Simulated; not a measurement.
# GeH₄ (singlet): the correlation ladder at scale of all distances = 2.008, 6-31G, part 2 of 2

Gaussian basis; 6-31G, core rule «outside noble gas», up to 14 orbitals frozen. The steps go on from the part before.

## Step 11: CASSCF and NEVPT2, 2 electrons in 2 orbitals

Contents of in.yaml:

```yaml
crystal:
  periodic: [false, false, false]
  atoms:
    - {symbol: Ge, position_ang: [0.000000, 0.000000, 0.000000]}
    - {symbol: H, position_ang: [1.775722, 1.781495, 1.779182]}
    - {symbol: H, position_ang: [-1.782875, -1.775114, 1.778408]}
    - {symbol: H, position_ang: [-1.774721, 1.776102, -1.785562]}
    - {symbol: H, position_ang: [1.781874, -1.782483, -1.772028]}
basis:
  gaussian: {orbitals: 6-31G}
correlation: {method: sc_nevpt2, electrons: outside_noble_gas, active_space: {window: {electrons: 2, orbitals: 2}}}
```

On the command line:

```bash
$ dft run in.yaml --threads 1 --pin off --events-out ev --progress --plain --max-ram 2393MiB
```

What it wrote:

```text
Functional definition: HF
  name "HF"
  cite "Fock, Z. Phys. 61, 126 (1930) doi:10.1007/BF01340294"
  parent pbe
  exchange = exact_x
  correlation = 0
394 factors; integrals over basis functions are off by at most 4.5e-4 eV
mean field evaluation 1: about -56508.7100 eV, gradient 1.1e1 eV
mean field evaluation 2: about -56508.7083 eV, gradient 1.1e1 eV
mean field evaluation 4: about -56509.9356 eV, gradient 1.4e0 eV
mean field evaluation 8: about -56509.9536 eV, gradient 6.5e-5 eV
mean field evaluation 16: about -56509.8145 eV, gradient 2.0e0 eV
mean field evaluation 32: about -56501.7115 eV, gradient 6.4e0 eV
mean field -56509.95364110 eV, -2076.7024924881 hartree, gradient 2.4e-6 eV, S^2 0.000000; 4 other end points of the search recorded, 0 dependent functions left out; unrestricted orbitals would lower it
reference -56509.95364110 eV, -2076.7024924881 hartree; 18, 18 occupied and 19, 19 virtual orbitals, 394 factors
state -56514.12213374 eV, -2076.8556817672 hartree
state -56514.12213374 eV, -2076.8556817672 hartree; corrected -56516.66390565 eV, -2076.9490901618 hartree
Total energy: -56516.66390565 eV, -2076.9490901618 hartree
```

Run time: 0.84 s. Hardware: 1 thread of Arm Neoverse V1, shared host.

From the report: 4 determinants; active occupations 1.05, 0.95.

## Step 12: CASSCF and MRCISD+Q, 8 electrons in 8 orbitals

Changes to in.yaml since step 11:

```diff
@@ -10,2 +10,2 @@
   gaussian: {orbitals: 6-31G}
-correlation: {method: sc_nevpt2, electrons: outside_noble_gas, active_space: {window: {electrons: 2, orbitals: 2}}}
+correlation: {method: fic_mrcisd_q, electrons: outside_noble_gas, active_space: {window: {electrons: 8, orbitals: 8}, shells: [{species: Ge, l: s, shell: 4}, {species: Ge, l: p, shell: 4}, {species: H, l: s, shell: 1}]}}
```

Launched as before.

What it wrote, cut to the lines that bear on the results:

```text
Functional definition: HF
  name "HF"
  cite "Fock, Z. Phys. 61, 126 (1930) doi:10.1007/BF01340294"
  parent pbe
[...]
610 factors; integrals over basis functions are off by at most 4.7e-8 eV
[...]
mean field -56509.95367449 eV, -2076.7024937152 hartree, gradient 1.0e-5 eV, S^2 0.000000; 0 other end points of the search recorded, 0 dependent functions left out; unrestricted orbitals would lower it
reference -56509.95367449 eV, -2076.7024937152 hartree; 18, 18 occupied and 19, 19 virtual orbitals, 610 factors
state -56518.67802924 eV, -2077.0231078386 hartree
contracted CI cycle   1: correlation 0.00000000 eV, 0.0000000000 hartree, residual 4.96e0 eV
contracted CI cycle   2: correlation -0.48225091 eV, -0.0177223942 hartree, residual 1.04e0 eV
contracted CI cycle   3: correlation -0.50492634 eV, -0.0185557008 hartree, residual 2.39e-1 eV
contracted CI cycle   4: correlation -0.50595295 eV, -0.0185934278 hartree, residual 5.01e-2 eV
contracted CI cycle   5: correlation -0.50600365 eV, -0.0185952911 hartree, residual 1.17e-2 eV
contracted CI cycle   6: correlation -0.50600590 eV, -0.0185953739 hartree, residual 2.24e-3 eV
contracted CI cycle   7: correlation -0.50600601 eV, -0.0185953777 hartree, residual 4.62e-4 eV
state -56518.67802924 eV, -2077.0231078386 hartree; corrected -56519.19191430 eV, -2077.0419927663 hartree
Total energy: -56519.19191430 eV, -2077.0419927663 hartree
Checks for a lower state left out: starts, orbital_swaps
```

It took 3.9 s on 1 thread of Arm Neoverse V1, shared host.

From the report: 1,284 determinants; active occupations 1.97, 1.37, 1.37, 1.37, 0.83, 0.36, 0.36, 0.36.

## Step 13: CASSCF and NEVPT2, 8 electrons in 8 orbitals

Changes to in.yaml since step 12:

```diff
@@ -10,2 +10,2 @@
   gaussian: {orbitals: 6-31G}
-correlation: {method: fic_mrcisd_q, electrons: outside_noble_gas, active_space: {window: {electrons: 8, orbitals: 8}, shells: [{species: Ge, l: s, shell: 4}, {species: Ge, l: p, shell: 4}, {species: H, l: s, shell: 1}]}}
+correlation: {method: sc_nevpt2, electrons: outside_noble_gas, active_space: {window: {electrons: 8, orbitals: 8}, shells: [{species: Ge, l: s, shell: 4}, {species: Ge, l: p, shell: 4}, {species: H, l: s, shell: 1}]}}
```

The command is unchanged.

What it wrote:

```text
Functional definition: HF
  name "HF"
  cite "Fock, Z. Phys. 61, 126 (1930) doi:10.1007/BF01340294"
  parent pbe
  exchange = exact_x
  correlation = 0
610 factors; integrals over basis functions are off by at most 4.7e-8 eV
mean field evaluation 1: about -56508.7032 eV, gradient 1.1e1 eV
mean field evaluation 2: about -56508.7091 eV, gradient 1.1e1 eV
mean field evaluation 4: about -56509.9365 eV, gradient 1.4e0 eV
mean field evaluation 8: about -56509.9537 eV, gradient 7.2e-5 eV
mean field evaluation 16: about -56497.6552 eV, gradient 1.7e1 eV
mean field -56509.95367449 eV, -2076.7024937152 hartree, gradient 1.0e-5 eV, S^2 0.000000; 0 other end points of the search recorded, 0 dependent functions left out; unrestricted orbitals would lower it
reference -56509.95367449 eV, -2076.7024937152 hartree; 18, 18 occupied and 19, 19 virtual orbitals, 610 factors
state -56518.67802924 eV, -2077.0231078386 hartree
state -56518.67802924 eV, -2077.0231078386 hartree; corrected -56519.05959089 eV, -2077.0371299707 hartree
Total energy: -56519.05959089 eV, -2077.0371299707 hartree
Checks for a lower state left out: starts, orbital_swaps
```

Wall time 3.1 s (1 thread of Arm Neoverse V1, shared host).

From the report: 1,284 determinants; active occupations 1.97, 1.37, 1.37, 1.37, 0.83, 0.36, 0.36, 0.36.

## Step 14: Full CI

Changes to in.yaml since step 13:

```diff
@@ -10,2 +10,2 @@
   gaussian: {orbitals: 6-31G}
-correlation: {method: sc_nevpt2, electrons: outside_noble_gas, active_space: {window: {electrons: 8, orbitals: 8}, shells: [{species: Ge, l: s, shell: 4}, {species: Ge, l: p, shell: 4}, {species: H, l: s, shell: 1}]}}
+correlation: {method: fci, electrons: outside_noble_gas}
```

The command is unchanged.

What it wrote, cut to the lines that bear on the results:

```text
Functional definition: HF
  name "HF"
  cite "Fock, Z. Phys. 61, 126 (1930) doi:10.1007/BF01340294"
  parent pbe
[...]
610 factors; integrals over basis functions are off by at most 4.7e-8 eV
[...]
mean field -56509.95367449 eV, -2076.7024937152 hartree, gradient 1.0e-5 eV, S^2 0.000000; 0 other end points of the search recorded, 0 dependent functions left out; unrestricted orbitals would lower it
[...]
unrestricted determinant -56517.34363347 eV, -2076.9740696984 hartree, S^2 2.7329
14 core orbitals not correlated: weight in the atoms' cores, before any rotation towards them, 1.000 or more for the frozen orbitals, at most 0.000 for the correlated occupied ones
reference -56509.95367449 eV, -2076.7024937152 hartree; 4, 4 occupied and 19, 19 virtual orbitals, 610 factors
state -56519.19339851 eV, -2077.0420473099 hartree
Total energy: -56519.19339851 eV, -2077.0420473099 hartree
```

Wall time 3.5 min (1 thread of Arm Neoverse V1, shared host); peak memory 1.3 GiB.

From the report: 19,602,925 determinants, symmetry A1.

## Step 15: How many determinants matter

Natural occupations of the FCI state about the gap (report; correlated orbitals 1 to 10): 1.951, 1.387, 1.387, 1.387, 0.828, 0.346, 0.346, 0.346, 0.005, 0.005. The count of effectively unpaired electrons, Σ n²(2 − n)², is 4.10; a single determinant of this spin has 0.

## Step 16: The ladder

The yardstick is full CI for this spin, exact in this basis with these frozen cores. Rows without a time come out of other runs: HF, MP2 and CCSD of CCSD(T), CCSDT of CCSDT(Q), CASSCF and MRCISD of the multireference runs.

Differences are taken before rounding.

```csv
method,energy from the lowest RHF (meV),from FCI (meV),time
RHF,0.0,+9239.8,
UHF,-7834.8,+1404.9,
RMP2,-5189.0,+4050.8,
UMP2,-8370.2,+869.5,
CISD,-6052.9,+3186.8,0.99 s
RCCSD,-7582.6,+1657.2,
UCCSD,-8910.5,+329.2,
RCCSD(T),-8909.5,+330.3,2.6 s
UCCSD(T),-8961.6,+278.2,27 s
BCCD(T),-8965.5,+274.3,2.9 s
RCCSDT,-9006.7,+233.1,
UCCSDT,-9055.1,+184.6,
RCCSDT(Q),-9303.3,-63.6,4 s
UCCSDT(Q),-9083.3,+156.4,49 s
RCCSDTQ,-9232.1,+7.7,24 s
CASSCF valence,-8724.4,+515.4,
NEVPT2 valence,-9105.9,+133.8,3.1 s
MRCISD valence,-9230.4,+9.4,
MRCISD+Q valence,-9238.3,+1.5,3.9 s
FCI,-9239.8,0,3.5 min
```

Among the levels timed on like hardware and quicker than the yardstick, those that no quicker one beats, quickest first: CISD (0.99 s, +3186.8 meV); RCCSD(T) (2.6 s, +330.3 meV); BCCD(T) (2.9 s, +274.3 meV); NEVPT2 valence (3.1 s, +133.8 meV); MRCISD+Q valence (3.9 s, +1.5 meV).

Left out of the table: CASSCF pair, NEVPT2 pair, MRCISD pair, MRCISD+Q pair (the active space lost an orbital or holds another state than full CI finds).


## Step 17: Outcome

This closing draws on all 2 parts.

| quantity | value |
| --- | --- |
| FCI below the RHF energy | -9.2398 eV |
| RMP2 from FCI | +4050.8 meV |
| UMP2 from FCI | +869.5 meV |
| RCCSD from FCI | +1657.2 meV |
| RCCSD(T) from FCI | +330.3 meV |
| UCCSD(T) from FCI | +278.2 meV |
| RCCSDT(Q) from FCI | -63.6 meV |
| UCCSDT(Q) from FCI | +156.4 meV |
| NEVPT2 valence from FCI | +133.8 meV |
| MRCISD+Q valence from FCI | +1.5 meV |
| levels within 1 kcal/mol (43 meV) | RCCSDTQ, MRCISD valence, MRCISD+Q valence |
| T1 diagnostic | 0.036 |
| effectively unpaired electrons | 4.10 |

RCCSD(T) lands +330.3 meV from the yardstick (3.6 % of the correlation energy). CCSD(T) misses by +330.3 meV on the restricted determinant and by +278.2 meV on the unrestricted one; the two need not hold the same state or core. RCCSDT(Q) falls below full CI, which methods that aren't variational can do. With 4.1 effectively unpaired electrons against 0 the state is strongly multireference. Of the multireference levels listed MRCISD+Q valence comes nearest in total energy (+1.5 meV), which doesn't show that its space is the better one. These misses are within one basis, not against nature.

MRCISD+Q valence reaches 1.5 meV from the reference in 3.9 s, where FCI took 3.5 min; the quickest level in the cost chart, CISD, takes 0.99 s and misses by 3186.8 meV.
